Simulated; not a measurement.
# CHClGe (singlet): wB97M-V, HSE06 over a scan of the distance Ge2–Cl3, cc-pVDZ, part 2 of 3

Gaussian basis; cc-pVDZ, all electrons in the functionals. The steps go on from the part before.

### Step 8. wB97M-V, 3.399 Å

Input file in.yaml:

```yaml
crystal:
  periodic: [false, false, false]
  atoms:
    - {symbol: C, position_ang: [0.000000, -0.702929, 2.190703]}
    - {symbol: Ge, position_ang: [0.000000, 0.347970, 0.809036]}
    - {symbol: Cl, position_ang: [0.000000, -0.459677, -2.492616]}
    - {symbol: H, position_ang: [0.000000, -0.532769, 3.264519]}
basis:
  gaussian: {orbitals: cc-pVDZ}
magnetization: {spin_polarized: true, initial_magnetization: 0}
hamiltonian: {xc: {name: wB97M-V}}
output: {orbitals: {seedname: orbitals}}
```

Run with:

```
dft run in.yaml --threads 1 --pin off --events-out ev --progress --plain --max-ram 2393MiB
```

Log (excerpt; [...] marks lines left out):

```text
Functional definition: wB97M-V
  name "wB97M-V"
  cite "Mardirossian & Head-Gordon, J. Chem. Phys. 144, 214110 (2016) doi:10.1063/1.4952647"
  cite "Becke, J. Chem. Phys. 107, 8554 (1997) doi:10.1063/1.475007"
  cite "Vydrov & Van Voorhis, J. Chem. Phys. 133, 244103 (2010) doi:10.1063/1.3521275"
  # Of w^i u^j: cxij and so on, Table III.
[...]
  gx(w, u) = 1 - cx + cx01*u + cx10*w
[...]
702 factors; integrals over basis functions are off by at most 7.0e-4 eV
179 factors; integrals over basis functions are off by at most 3.5e-5 eV
[...]
mean field -70083.89521119 eV, -2575.5356444408 hartree, gradient 4.5e-6 eV, S^2 0.923084; 9 other end points of the search recorded, 0 dependent functions left out
reference -70083.89524499 eV, -2575.5356456831 hartree; 28, 28 occupied and 36, 36 virtual orbitals, 702 factors
Total energy: -70083.89524499 eV, -2575.5356456831 hartree
```

Wall time 50 s (1 thread of Intel Xeon Platinum 8488C, shared host); peak memory 0.34 GiB.

From the report: ⟨S²⟩ of the determinant 0.923 (pure singlet: 0.00). The determinant is far from a pure spin state, so its energy mixes those of several spin states (harmless only where they are near-degenerate, as at dissociation).

From 2.126 Å: +2.290 eV.

### Step 9. wB97M-V, 4.031 Å

Input file in.yaml:

```yaml
crystal:
  periodic: [false, false, false]
  atoms:
    - {symbol: C, position_ang: [0.000000, -0.658969, 2.370410]}
    - {symbol: Ge, position_ang: [0.000000, 0.391930, 0.988743]}
    - {symbol: Cl, position_ang: [0.000000, -0.565888, -2.926809]}
    - {symbol: H, position_ang: [0.000000, -0.488809, 3.444226]}
basis:
  gaussian: {orbitals: cc-pVDZ}
magnetization: {spin_polarized: true, initial_magnetization: 0}
hamiltonian: {xc: {name: wB97M-V}}
output: {orbitals: {seedname: orbitals}}
```

Launched as before.

Log (excerpt; [...] marks lines left out):

```text
Functional definition: wB97M-V
  name "wB97M-V"
  cite "Mardirossian & Head-Gordon, J. Chem. Phys. 144, 214110 (2016) doi:10.1063/1.4952647"
  cite "Becke, J. Chem. Phys. 107, 8554 (1997) doi:10.1063/1.475007"
  cite "Vydrov & Van Voorhis, J. Chem. Phys. 133, 244103 (2010) doi:10.1063/1.3521275"
  # Of w^i u^j: cxij and so on, Table III.
[...]
  gx(w, u) = 1 - cx + cx01*u + cx10*w
[...]
702 factors; integrals over basis functions are off by at most 7.0e-4 eV
179 factors; integrals over basis functions are off by at most 4.1e-5 eV
[...]
mean field -70083.66862242 eV, -2575.5273174571 hartree, gradient 3.9e-6 eV, S^2 1.022963; 11 other end points of the search recorded, 0 dependent functions left out
reference -70083.66865723 eV, -2575.5273187363 hartree; 28, 28 occupied and 36, 36 virtual orbitals, 702 factors
Total energy: -70083.66865723 eV, -2575.5273187363 hartree
```

Run time: 60 s. Hardware: 1 thread of Intel Xeon Platinum 8488C, shared host; peak memory 0.35 GiB.

From the report: ⟨S²⟩ of the determinant 1.023 (pure singlet: 0.00). The determinant is far from a pure spin state, so its energy mixes those of several spin states (harmless only where they are near-degenerate, as at dissociation).

From 2.126 Å: +2.516 eV.

### Step 10. wB97M-V, 4.564 Å

Input file in.yaml:

```yaml
crystal:
  periodic: [false, false, false]
  atoms:
    - {symbol: C, position_ang: [0.000000, -0.621895, 2.521966]}
    - {symbol: Ge, position_ang: [0.000000, 0.429004, 1.140299]}
    - {symbol: Cl, position_ang: [0.000000, -0.655463, -3.292987]}
    - {symbol: H, position_ang: [0.000000, -0.451735, 3.595782]}
basis:
  gaussian: {orbitals: cc-pVDZ}
magnetization: {spin_polarized: true, initial_magnetization: 0}
hamiltonian: {xc: {name: wB97M-V}}
output: {orbitals: {seedname: orbitals}}
```

Same command.

Log (excerpt; [...] marks lines left out):

```text
Functional definition: wB97M-V
  name "wB97M-V"
  cite "Mardirossian & Head-Gordon, J. Chem. Phys. 144, 214110 (2016) doi:10.1063/1.4952647"
  cite "Becke, J. Chem. Phys. 107, 8554 (1997) doi:10.1063/1.475007"
  cite "Vydrov & Van Voorhis, J. Chem. Phys. 133, 244103 (2010) doi:10.1063/1.3521275"
  # Of w^i u^j: cxij and so on, Table III.
[...]
  gx(w, u) = 1 - cx + cx01*u + cx10*w
[...]
703 factors; integrals over basis functions are off by at most 7.0e-4 eV
179 factors; integrals over basis functions are off by at most 4.2e-5 eV
[...]
mean field -70083.62841629 eV, -2575.5258399090 hartree, gradient 5.5e-6 eV, S^2 1.037302; 11 other end points of the search recorded, 0 dependent functions left out
reference -70083.62845253 eV, -2575.5258412409 hartree; 28, 28 occupied and 36, 36 virtual orbitals, 703 factors
Total energy: -70083.62845253 eV, -2575.5258412409 hartree
```

It took 69 s on 1 thread of Intel Xeon Platinum 8488C, shared host; peak memory 0.35 GiB.

From the report: ⟨S²⟩ of the determinant 1.037 (pure singlet: 0.00). The determinant is far from a pure spin state, so its energy mixes those of several spin states (harmless only where they are near-degenerate, as at dissociation).

From 2.126 Å: +2.556 eV.

### Step 11. wB97M-V, 5.833 Å

Input file in.yaml:

```yaml
crystal:
  periodic: [false, false, false]
  atoms:
    - {symbol: C, position_ang: [0.000000, -0.533628, 2.882802]}
    - {symbol: Ge, position_ang: [0.000000, 0.517271, 1.501135]}
    - {symbol: Cl, position_ang: [0.000000, -0.868726, -4.164808]}
    - {symbol: H, position_ang: [0.000000, -0.363468, 3.956618]}
basis:
  gaussian: {orbitals: cc-pVDZ}
magnetization: {spin_polarized: true, initial_magnetization: 0}
hamiltonian: {xc: {name: wB97M-V}}
output: {forces: true, orbitals: {seedname: orbitals}}
```

Launched as before.

Log:

```text
Functional definition: wB97M-V
  name "wB97M-V"
  cite "Mardirossian & Head-Gordon, J. Chem. Phys. 144, 214110 (2016) doi:10.1063/1.4952647"
  cite "Becke, J. Chem. Phys. 107, 8554 (1997) doi:10.1063/1.475007"
  cite "Vydrov & Van Voorhis, J. Chem. Phys. 133, 244103 (2010) doi:10.1063/1.3521275"
  # Of w^i u^j: cxij and so on, Table III.
  parameter omega = 0.3/bohr
  parameter cx = 0.15
  parameter cx01 = 1.007
  parameter cx10 = 0.259
  parameter css00 = 0.443
  parameter css04 = -1.437
  parameter css10 = -4.535
  parameter css20 = -3.390
  parameter css43 = 4.278
  parameter cos00 = 1.000
  parameter cos10 = 1.358
  parameter cos20 = 2.924
  parameter cos21 = -8.812
  parameter cos60 = -1.390
  parameter cos61 = 9.142
  parameter b = 6.0
  parameter c = 0.01
  gx(w, u) = 1 - cx + cx01*u + cx10*w
  gss(w, u) = css00 + css04*u^4 + css10*w + css20*w^2 + css43*w^4*u^3
  gos(w, u) = cos00 + cos10*w + (cos20 + cos21*u)*w^2 + (cos60 + cos61*u)*w^6
  exchange = spin_sum(e_x_unif_sr(omega)*gx(b97_w, b97_u_x)) + cx*exact_x_sr(omega) + exact_x_lr(omega)
  correlation = spin_sum(e_c_pw_mod_same_spin*gss(b97_w, b97_u_same))
      + integral(e_c_pw_mod_opposite_spin*gos(b97_w_opposite, b97_u_opposite)) + vv10(b, c)
700 factors; integrals over basis functions are off by at most 7.0e-4 eV
179 factors; integrals over basis functions are off by at most 4.6e-5 eV
mean field evaluation 1: about -70075.5018 eV, gradient 2.3e1 eV
mean field evaluation 2: about -69844.6835 eV, gradient 7.3e1 eV
mean field evaluation 4: about -70078.5713 eV, gradient 9.0e0 eV
mean field evaluation 8: about -70078.5715 eV, gradient 9.0e0 eV
mean field evaluation 16: about -70081.0236 eV, gradient 1.6e-3 eV
mean field evaluation 32: about -70083.6065 eV, gradient 4.7e-3 eV
mean field evaluation 64: about -70083.6026 eV, gradient 1.7e-2 eV
mean field evaluation 96: about -70083.6064 eV, gradient 6.2e-2 eV
mean field -70083.60647428 eV, -2575.5250335550 hartree, gradient 1.9e-10 eV, S^2 1.037998; 7 other end points of the search recorded, 0 dependent functions left out
the calculation of the forces begins
reference -70083.60651309 eV, -2575.5250349815 hartree; 28, 28 occupied and 36, 36 virtual orbitals, 700 factors
Total energy: -70083.60651309 eV, -2575.5250349815 hartree
Atom 0 at     0.000000    -0.533628     2.882802 Å, force    -0.000000     0.076094     0.685183 eV/Å
Atom 1 at     0.000000     0.517271     1.501135 Å, force    -0.000000     0.430648    -1.169890 eV/Å
Atom 2 at     0.000000    -0.868726    -4.164808 Å, force    -0.000000     0.001366     0.006515 eV/Å
Atom 3 at     0.000000    -0.363468     3.956618 Å, force     0.000000    -0.508108     0.478191 eV/Å
Dipole moment:    -0.000000     0.123568    -0.018696 e Å
```

Wall time 94 s (1 thread of Intel Xeon Platinum 8488C, shared host); peak memory 0.4 GiB.

From the report: ⟨S²⟩ of the determinant 1.038 (pure singlet: 0.00). The determinant is far from a pure spin state, so its energy mixes those of several spin states (harmless only where they are near-degenerate, as at dissociation).

From 2.126 Å: +2.578 eV.

### Step 12. wB97M-V, 7.268 Å

Input file in.yaml:

```yaml
crystal:
  periodic: [false, false, false]
  atoms:
    - {symbol: C, position_ang: [0.000000, -0.433815, 3.290838]}
    - {symbol: Ge, position_ang: [0.000000, 0.617084, 1.909171]}
    - {symbol: Cl, position_ang: [0.000000, -1.109888, -5.150672]}
    - {symbol: H, position_ang: [0.000000, -0.263655, 4.364654]}
basis:
  gaussian: {orbitals: cc-pVDZ}
magnetization: {spin_polarized: true, initial_magnetization: 0}
hamiltonian: {xc: {name: wB97M-V}}
output: {orbitals: {seedname: orbitals}}
```

The command is unchanged.

Log (excerpt; [...] marks lines left out):

```text
Functional definition: wB97M-V
  name "wB97M-V"
  cite "Mardirossian & Head-Gordon, J. Chem. Phys. 144, 214110 (2016) doi:10.1063/1.4952647"
  cite "Becke, J. Chem. Phys. 107, 8554 (1997) doi:10.1063/1.475007"
  cite "Vydrov & Van Voorhis, J. Chem. Phys. 133, 244103 (2010) doi:10.1063/1.3521275"
  # Of w^i u^j: cxij and so on, Table III.
[...]
  gx(w, u) = 1 - cx + cx01*u + cx10*w
[...]
700 factors; integrals over basis functions are off by at most 7.0e-4 eV
180 factors; integrals over basis functions are off by at most 4.9e-5 eV
[...]
mean field -70083.60263493 eV, -2575.5248924616 hartree, gradient 2.3e-6 eV, S^2 1.038006; 7 other end points of the search recorded, 0 dependent functions left out
reference -70083.60267708 eV, -2575.5248940106 hartree; 28, 28 occupied and 36, 36 virtual orbitals, 700 factors
Total energy: -70083.60267708 eV, -2575.5248940106 hartree
```

Wall time 2 min (1 thread of Intel Xeon Platinum 8488C, shared host); peak memory 0.39 GiB.

From the report: ⟨S²⟩ of the determinant 1.038 (pure singlet: 0.00). The determinant is far from a pure spin state, so its energy mixes those of several spin states (harmless only where they are near-degenerate, as at dissociation).

From 2.126 Å: +2.582 eV.

### Step 13. HSE06, 1.738 Å

Input file in.yaml:

```yaml
crystal:
  periodic: [false, false, false]
  atoms:
    - {symbol: C, position_ang: [0.000000, -0.818462, 1.718404]}
    - {symbol: Ge, position_ang: [0.000000, 0.232437, 0.336737]}
    - {symbol: Cl, position_ang: [0.000000, -0.180534, -1.351486]}
    - {symbol: H, position_ang: [0.000000, -0.648302, 2.792220]}
basis:
  gaussian: {orbitals: cc-pVDZ}
magnetization: {spin_polarized: true, initial_magnetization: 0}
hamiltonian: {xc: {name: HSE06}}
```

Same command.

Log (excerpt; [...] marks lines left out):

```text
Functional definition: HSE06
  name "HSE06"
  cite "Heyd, Scuseria & Ernzerhof, J. Chem. Phys. 118, 8207 (2003) doi:10.1063/1.1564060"
  cite "Krukau, Vydrov, Izmaylov & Scuseria, J. Chem. Phys. 125, 224106 (2006) doi:10.1063/1.2404663"
  cite "Heyd & Scuseria, J. Chem. Phys. 120, 7274 (2004) doi:10.1063/1.1668634"
  cite "Ernzerhof & Perdew, J. Chem. Phys. 109, 3313 (1998) doi:10.1063/1.476928"
[...]
705 factors; integrals over basis functions are off by at most 6.9e-4 eV
54 factors; integrals over basis functions are off by at most 4.4e-7 eV
[...]
mean field -70074.97170705 eV, -2575.2077117123 hartree, gradient 1.1e-5 eV, S^2 0.119631; 4 other end points of the search recorded, 0 dependent functions left out
reference -70074.97173379 eV, -2575.2077126950 hartree; 28, 28 occupied and 36, 36 virtual orbitals, 705 factors
Total energy: -70074.97173379 eV, -2575.2077126950 hartree
```

It took 8.5 s on 1 thread of Intel Xeon Platinum 8488C, shared host.

From the report: ⟨S²⟩ of the determinant 0.120 (pure singlet: 0.00).

### Step 14. HSE06, 1.904 Å

Input file in.yaml:

```yaml
crystal:
  periodic: [false, false, false]
  atoms:
    - {symbol: C, position_ang: [0.000000, -0.806915, 1.765606]}
    - {symbol: Ge, position_ang: [0.000000, 0.243984, 0.383939]}
    - {symbol: Cl, position_ang: [0.000000, -0.208432, -1.465530]}
    - {symbol: H, position_ang: [0.000000, -0.636755, 2.839422]}
basis:
  gaussian: {orbitals: cc-pVDZ}
magnetization: {spin_polarized: true, initial_magnetization: 0}
hamiltonian: {xc: {name: HSE06}}
```

Launched as before.

Log (excerpt; [...] marks lines left out):

```text
Functional definition: HSE06
  name "HSE06"
  cite "Heyd, Scuseria & Ernzerhof, J. Chem. Phys. 118, 8207 (2003) doi:10.1063/1.1564060"
  cite "Krukau, Vydrov, Izmaylov & Scuseria, J. Chem. Phys. 125, 224106 (2006) doi:10.1063/1.2404663"
  cite "Heyd & Scuseria, J. Chem. Phys. 120, 7274 (2004) doi:10.1063/1.1668634"
  cite "Ernzerhof & Perdew, J. Chem. Phys. 109, 3313 (1998) doi:10.1063/1.476928"
[...]
703 factors; integrals over basis functions are off by at most 6.9e-4 eV
55 factors; integrals over basis functions are off by at most 4.4e-7 eV
[...]
mean field -70076.94348166 eV, -2575.2801730929 hartree, gradient 1.3e-6 eV, S^2 0.155728; 6 other end points of the search recorded, 0 dependent functions left out
reference -70076.94350849 eV, -2575.2801740787 hartree; 28, 28 occupied and 36, 36 virtual orbitals, 703 factors
Total energy: -70076.94350849 eV, -2575.2801740787 hartree
```

Run time: 12 s. Hardware: 1 thread of Intel Xeon Platinum 8488C, shared host.

From the report: ⟨S²⟩ of the determinant 0.156 (pure singlet: 0.00).

### Step 15. HSE06, 2.126 Å

Input file in.yaml:

```yaml
crystal:
  periodic: [false, false, false]
  atoms:
    - {symbol: C, position_ang: [0.000000, -0.791461, 1.828783]}
    - {symbol: Ge, position_ang: [0.000000, 0.259438, 0.447116]}
    - {symbol: Cl, position_ang: [0.000000, -0.245771, -1.618173]}
    - {symbol: H, position_ang: [0.000000, -0.621301, 2.902599]}
basis:
  gaussian: {orbitals: cc-pVDZ}
magnetization: {spin_polarized: true, initial_magnetization: 0}
hamiltonian: {xc: {name: HSE06}}
```

Same command.

Log (excerpt; [...] marks lines left out):

```text
Functional definition: HSE06
  name "HSE06"
  cite "Heyd, Scuseria & Ernzerhof, J. Chem. Phys. 118, 8207 (2003) doi:10.1063/1.1564060"
  cite "Krukau, Vydrov, Izmaylov & Scuseria, J. Chem. Phys. 125, 224106 (2006) doi:10.1063/1.2404663"
  cite "Heyd & Scuseria, J. Chem. Phys. 120, 7274 (2004) doi:10.1063/1.1668634"
  cite "Ernzerhof & Perdew, J. Chem. Phys. 109, 3313 (1998) doi:10.1063/1.476928"
[...]
700 factors; integrals over basis functions are off by at most 6.9e-4 eV
55 factors; integrals over basis functions are off by at most 4.5e-7 eV
[...]
mean field -70077.65160753 eV, -2575.3061962383 hartree, gradient 2.8e-6 eV, S^2 0.259938; 7 other end points of the search recorded, 0 dependent functions left out
reference -70077.65163437 eV, -2575.3061972248 hartree; 28, 28 occupied and 36, 36 virtual orbitals, 700 factors
Total energy: -70077.65163437 eV, -2575.3061972248 hartree
```

It took 12 s on 1 thread of Intel Xeon Platinum 8488C, shared host.

From the report: ⟨S²⟩ of the determinant 0.260 (pure singlet: 0.00).

### Step 16. HSE06, 2.389 Å

Input file in.yaml:

```yaml
crystal:
  periodic: [false, false, false]
  atoms:
    - {symbol: C, position_ang: [0.000000, -0.773181, 1.903514]}
    - {symbol: Ge, position_ang: [0.000000, 0.277718, 0.521847]}
    - {symbol: Cl, position_ang: [0.000000, -0.289939, -1.798732]}
    - {symbol: H, position_ang: [0.000000, -0.603021, 2.977330]}
basis:
  gaussian: {orbitals: cc-pVDZ}
magnetization: {spin_polarized: true, initial_magnetization: 0}
hamiltonian: {xc: {name: HSE06}}
```

The command is unchanged.

Log (excerpt; [...] marks lines left out):

```text
Functional definition: HSE06
  name "HSE06"
  cite "Heyd, Scuseria & Ernzerhof, J. Chem. Phys. 118, 8207 (2003) doi:10.1063/1.1564060"
  cite "Krukau, Vydrov, Izmaylov & Scuseria, J. Chem. Phys. 125, 224106 (2006) doi:10.1063/1.2404663"
  cite "Heyd & Scuseria, J. Chem. Phys. 120, 7274 (2004) doi:10.1063/1.1668634"
  cite "Ernzerhof & Perdew, J. Chem. Phys. 109, 3313 (1998) doi:10.1063/1.476928"
[...]
700 factors; integrals over basis functions are off by at most 6.9e-4 eV
55 factors; integrals over basis functions are off by at most 4.5e-7 eV
[...]
mean field -70077.37080777 eV, -2575.2958770375 hartree, gradient 1.3e-5 eV, S^2 0.455527; 7 other end points of the search recorded, 0 dependent functions left out
reference -70077.37083485 eV, -2575.2958780326 hartree; 28, 28 occupied and 36, 36 virtual orbitals, 700 factors
Total energy: -70077.37083485 eV, -2575.2958780326 hartree
```

It took 9.5 s on 1 thread of Intel Xeon Platinum 8488C, shared host.

From the report: ⟨S²⟩ of the determinant 0.456 (pure singlet: 0.00).

From 2.126 Å: +0.281 eV.

(Continued in part 3 of 3.)
